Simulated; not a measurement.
# GeHF₃: single points with varied inputs, part 2 of 2

Gaussian basis; the settings change from run to run.

## 7. PBEsol/def2-SVPD

This run has multiplicity 3, density fitting with def2-universal-jkfit, D4 dispersion.

The input, in.yaml:

```yaml
crystal:
  periodic: [false, false, false]
  atoms:
    - {symbol: F, position_ang: [-0.249762, -0.734065, 1.483023]}
    - {symbol: Ge, position_ang: [0.095565, -0.008659, -0.023333]}
    - {symbol: F, position_ang: [-0.673062, 1.515692, -0.011289]}
    - {symbol: F, position_ang: [-0.708078, -0.943959, -1.203991]}
    - {symbol: H, position_ang: [1.585239, 0.097291, -0.285708]}
basis:
  gaussian: {orbitals: def2-SVPD, fitting: {mean_field: def2-universal-jkfit}}
magnetization: {spin_polarized: true, initial_magnetization: 2}
hamiltonian: {xc: {name: PBEsol}, dispersion: d4}
output: {forces: true}
```

On the command line:

```console
dft run in.yaml --threads 2 --pin off --events-out ev --progress --plain --max-ram 22528MiB --backend cpu
```

Output:

```text
Functional definition: PBEsol
  name "PBEsol"
  cite "Perdew et al., Phys. Rev. Lett. 100, 136406 (2008) doi:10.1103/PhysRevLett.100.136406"
  cite "Perdew, Burke & Ernzerhof, Phys. Rev. Lett. 77, 3865 (1996) doi:10.1103/PhysRevLett.77.3865"
  parent pbesol
  exchange = pbesol_x
  correlation = pbesol_c
515 factors; integrals over basis functions are off by at most 3.4e-1 eV
mean field evaluation 1: about -64581.9297 eV, gradient 4.0e1 eV
mean field evaluation 2: about -64544.6530 eV, gradient 1.1e2 eV
mean field evaluation 4: about -64586.4312 eV, gradient 9.8e0 eV
mean field evaluation 8: about -64586.9989 eV, gradient 2.0e-1 eV
mean field evaluation 16: about -64587.0015 eV, gradient 2.4e-4 eV
mean field evaluation 32: about -64583.0834 eV, gradient 1.7e1 eV
mean field evaluation 64: about -64586.0965 eV, gradient 1.9e0 eV
mean field -64587.00147013 eV, -2373.5285253852 hartree, gradient 1.7e-5 eV, S^2 2.002039; 8 other end points of the search recorded, 0 dependent functions left out
the calculation of the forces begins
reference -64587.00151807 eV, -2373.5285271471 hartree; 31, 29 occupied and 84, 86 virtual orbitals, 515 factors
Total energy: -64587.02357991 eV, -2373.5293379049 hartree
Atom 0 at    -0.249762    -0.734065     1.483023 Å, force    -0.201373    -1.710002     3.532872 eV/Å
Atom 1 at     0.095565    -0.008659    -0.023333 Å, force    -3.105434    -0.220867     0.546968 eV/Å
Atom 2 at    -0.673062     1.515692    -0.011289 Å, force    -1.225457     3.733224    -0.082510 eV/Å
Atom 3 at    -0.708078    -0.943959    -1.203991 Å, force    -1.310264    -2.217934    -2.968292 eV/Å
Atom 4 at     1.585239     0.097291    -0.285708 Å, force     5.842529     0.415578    -1.029037 eV/Å
Dipole moment:     0.358480     0.025488    -0.063137 e Å
```

Wall time 6.5 s (2 threads of AMD EPYC 7R13, shared host).

Largest force 5.947 eV/Å, dipole 1.75 D, ⟨S²⟩ 2.002.

## 8. B2PLYP/cc-pVDZ

This run has charge +1, multiplicity 2, density fitting with def2-universal-jkfit.

Changes to in.yaml since step 7:

```diff
@@ -9,5 +9,6 @@
 basis:
-  gaussian: {orbitals: def2-SVPD, fitting: {mean_field: def2-universal-jkfit}}
-magnetization: {spin_polarized: true, initial_magnetization: 2}
-hamiltonian: {xc: {name: PBEsol}, dispersion: d4}
+  gaussian: {orbitals: cc-pVDZ, fitting: {mean_field: def2-universal-jkfit}}
+total_charge: 1
+magnetization: {spin_polarized: true, initial_magnetization: 1}
+hamiltonian: {xc: {name: B2PLYP}}
 output: {forces: true}
```

Same command.

Output:

```text
Functional definition: B2PLYP
  name "B2PLYP"
  cite "Grimme, J. Chem. Phys. 124, 034108 (2006) doi:10.1063/1.2148954"
  cite "Becke, Phys. Rev. A 38, 3098 (1988) doi:10.1103/PhysRevA.38.3098"
  cite "Lee, Yang & Parr, Phys. Rev. B 37, 785 (1988) doi:10.1103/PhysRevB.37.785"
  parameter a = 0.53
  parameter c = 0.27
  exchange = (1 - a)*b88_x + a*exact_x
  correlation = (1 - c)*lyp_c + c*(mp2_os + mp2_ss)
515 factors; integrals over basis functions are off by at most 3.5e-1 eV
mean field evaluation 1: about -64637.4214 eV, gradient 5.9e1 eV
mean field evaluation 2: about -64637.4239 eV, gradient 5.9e1 eV
mean field evaluation 4: about -64649.6469 eV, gradient 6.0e0 eV
mean field evaluation 8: about -64650.1134 eV, gradient 4.2e-1 eV
mean field evaluation 16: about -64650.1158 eV, gradient 6.5e-4 eV
mean field evaluation 32: about -64649.9402 eV, gradient 1.5e0 eV
mean field evaluation 64: about -64648.0420 eV, gradient 4.0e0 eV
mean field -64650.11582085 eV, -2375.8479349938 hartree, gradient 8.9e-6 eV, S^2 0.776246; 8 other end points of the search recorded, 0 dependent functions left out
12 core orbitals not correlated: weight in the atoms' cores, before any rotation towards them, 1.000 or more for the frozen orbitals, at most 0.000 for the correlated occupied ones
reference -64650.11593097 eV, -2375.8479390407 hartree; 18, 17 occupied and 44, 45 virtual orbitals, 515 factors
second order -23.44521411 eV of doubles, -0.00000000 eV of singles
the calculation of the forces begins
Total energy: -64656.44613878 eV, -2376.0805698870 hartree
Atom 0 at    -0.249762    -0.734065     1.483023 Å, force     0.488938    -0.402687     0.815825 eV/Å
Atom 1 at     0.095565    -0.008659    -0.023333 Å, force    -2.814297    -0.200272     0.495538 eV/Å
Atom 2 at    -0.673062     1.515692    -0.011289 Å, force     0.224856     1.001517    -0.116570 eV/Å
Atom 3 at    -0.708078    -0.943959    -1.203991 Å, force     0.203040    -0.533578    -0.860604 eV/Å
Atom 4 at     1.585239     0.097291    -0.285708 Å, force     1.897464     0.135021    -0.334190 eV/Å
Dipole moment:     0.816347     0.058063    -0.143777 e Å
```

It took 11 s on 2 threads of AMD EPYC 7R13, shared host.

Largest force 2.865 eV/Å, ⟨S²⟩ 0.776.

## 9. revPBE/def2-SVP

Set apart from the defaults: unrestricted orbitals.

Changes to in.yaml since step 8:

```diff
@@ -9,6 +9,5 @@
 basis:
-  gaussian: {orbitals: cc-pVDZ, fitting: {mean_field: def2-universal-jkfit}}
-total_charge: 1
-magnetization: {spin_polarized: true, initial_magnetization: 1}
-hamiltonian: {xc: {name: B2PLYP}}
+  gaussian: {orbitals: def2-SVP}
+magnetization: {spin_polarized: true, initial_magnetization: 0}
+hamiltonian: {xc: {name: revPBE}}
 output: {forces: true}
```

Same command.

Output:

```text
Functional definition: revPBE
  name "revPBE"
  cite "Zhang & Yang, Phys. Rev. Lett. 80, 890 (1998) doi:10.1103/PhysRevLett.80.890"
  cite "Perdew, Burke & Ernzerhof, Phys. Rev. Lett. 77, 3865 (1996) doi:10.1103/PhysRevLett.77.3865"
  parameter kappa = 1.245
  parameter beta = 0.06672455060314922
  exchange = pbe_x(kappa = kappa, mu = beta*pi^2/3)
  correlation = pbe_c(beta = beta)
853 factors; their error is unknown
mean field evaluation 1: about -64662.3551 eV, gradient 4.0e1 eV
mean field evaluation 2: about -64644.0992 eV, gradient 8.8e1 eV
mean field evaluation 4: about -64667.0986 eV, gradient 1.8e0 eV
mean field evaluation 8: about -64667.0523 eV, gradient 1.2e-2 eV
mean field -64667.05231269 eV, -2376.4703395891 hartree, gradient 9.5e-6 eV, S^2 0.000000; 0 other end points of the search recorded, 0 dependent functions left out
the calculation of the forces begins
reference -64667.05234640 eV, -2376.4703408280 hartree; 30, 30 occupied and 49, 49 virtual orbitals, 853 factors
Total energy: -64667.05234640 eV, -2376.4703408280 hartree
Atom 0 at    -0.249762    -0.734065     1.483023 Å, force    -0.194151    -0.484054     1.003695 eV/Å
Atom 1 at     0.095565    -0.008659    -0.023333 Å, force     0.827488     0.058944    -0.145712 eV/Å
Atom 2 at    -0.673062     1.515692    -0.011289 Å, force    -0.477957     1.025310     0.001464 eV/Å
Atom 3 at    -0.708078    -0.943959    -1.203991 Å, force    -0.501559    -0.624892    -0.798472 eV/Å
Atom 4 at     1.585239     0.097291    -0.285708 Å, force     0.346179     0.024693    -0.060976 eV/Å
Dipole moment:     0.447153     0.031786    -0.078755 e Å
```

It took 1.2 s on 2 threads of AMD EPYC 7R13, shared host.

Largest force 1.131 eV/Å, dipole 2.19 D, ⟨S²⟩ 0.000.

## 10. PBE-QIDH/aug-cc-pVDZ

Set apart from the defaults: the search for lower states set to off.

Changes to in.yaml since step 9:

```diff
@@ -9,5 +9,5 @@
 basis:
-  gaussian: {orbitals: def2-SVP}
-magnetization: {spin_polarized: true, initial_magnetization: 0}
-hamiltonian: {xc: {name: revPBE}}
+  gaussian: {orbitals: aug-cc-pVDZ}
+hamiltonian: {xc: {name: PBE-QIDH}}
+scf: {lower_state_search: off}
 output: {forces: true}
```

The command is unchanged.

Output:

```text
Functional definition: PBE-QIDH
  name "PBE-QIDH"
  cite "Brémond, Sancho-García, Pérez-Jiménez & Adamo, J. Chem. Phys. 141, 031101 (2014) doi:10.1063/1.4890314"
  cite "Perdew, Burke & Ernzerhof, Phys. Rev. Lett. 77, 3865 (1996) doi:10.1103/PhysRevLett.77.3865"
  parameter a = 3^(-1/3)
  parameter c = 1/3
  exchange = (1 - a)*pbe_x + a*exact_x
  correlation = (1 - c)*pbe_c + c*(mp2_os + mp2_ss)
these checks for a lower state are left out or cut short: starts, cluster_reference, orbital_swaps, neighbouring_geometries, increment
1120 factors; integrals over basis functions are off by at most 4.7e-4 eV
mean field evaluation 1: about -64650.0761 eV, gradient 4.7e1 eV
mean field evaluation 2: about -64650.1394 eV, gradient 4.7e1 eV
mean field evaluation 4: about -64653.7121 eV, gradient 1.3e0 eV
mean field evaluation 8: about -64653.7270 eV, gradient 6.5e-2 eV
mean field evaluation 16: about -64653.7270 eV, gradient 3.8e-5 eV
mean field -64653.72700046 eV, -2375.9806433966 hartree, gradient 1.6e-6 eV, S^2 0.000000; 0 other end points of the search recorded, 0 dependent functions left out
12 core orbitals not correlated: weight in the atoms' cores, before any rotation towards them, 1.000 or more for the frozen orbitals, at most 0.000 for the correlated occupied ones
reference -64653.72701410 eV, -2375.9806438978 hartree; 18, 18 occupied and 84, 84 virtual orbitals, 1120 factors
second order -22.66861438 eV of doubles, -0.00000000 eV of singles
the calculation of the forces begins
Total energy: -64661.28321889 eV, -2376.2583293022 hartree
Atom 0 at    -0.249762    -0.734065     1.483023 Å, force    -0.056490    -0.112352     0.232997 eV/Å
Atom 1 at     0.095565    -0.008659    -0.023333 Å, force     0.450151     0.032162    -0.079313 eV/Å
Atom 2 at    -0.673062     1.515692    -0.011289 Å, force    -0.121681     0.235137     0.002383 eV/Å
Atom 3 at    -0.708078    -0.943959    -1.203991 Å, force    -0.127209    -0.144720    -0.181569 eV/Å
Atom 4 at     1.585239     0.097291    -0.285708 Å, force    -0.144771    -0.010227     0.025502 eV/Å
Dipole moment:     0.525092     0.037328    -0.092482 e Å
Checks for a lower state left out: starts, cluster_reference, orbital_swaps, neighbouring_geometries, increment
```

Wall time 7.5 s (2 threads of AMD EPYC 7R13, shared host).

Largest force 0.458 eV/Å, dipole 2.57 D.

## 11. The runs in one table

```tsv
level	charge	multiplicity	geometry	functions	energy (eV)	time
rPW86-PBE/aug-cc-pVTZ	0	1	relaxed	220	-64727.510	7 s
BCCD(T)/ANO-RCC-VTZP	0	3	relaxed	147	-65238.112	21 s
B97/def2-mTZVPP	0	1	relaxed	113	-64686.135	2.8 s
BHLYP/def2-SVPD	0	1	relaxed	115	-64671.559	1.1 s
HSE06/6-31G*	0	1	shaken	82	-64664.929	1.5 s
PBEsol/def2-SVPD	0	3	relaxed	115	-64587.024	6.5 s
B2PLYP/cc-pVDZ	1	2	relaxed	74	-64656.446	11 s
revPBE/def2-SVP	0	1	relaxed	79	-64667.052	1.2 s
PBE-QIDH/aug-cc-pVDZ	0	1	relaxed	114	-64661.283	7.5 s
```

## 12. Outcome

This closing draws on all 2 parts.

```
                                         quantity                       value
                                             runs                           9
                                         quickest      BHLYP/def2-SVPD, 1.1 s
                                          slowest  BCCD(T)/ANO-RCC-VTZP, 21 s
spread of total energies, same state and geometry                     66.2 eV
                  dipole, same state and geometry              2.19 to 2.57 D
```

**Reading.** BCCD(T)/ANO-RCC-VTZP took 19 times as long as BHLYP/def2-SVPD. The jobs differ in tasks and options as well as level. Total energies at one charge and spin differ by 66 eV between levels, so only differences within one level mean anything. At the PBE0-D4/def2-TZVP geometry and in the same state, runs without warnings or point charges leave forces up to 1.13 eV/Å (revPBE/def2-SVP). At that geometry and state the dipole changes by 17 % between the lowest and highest value.
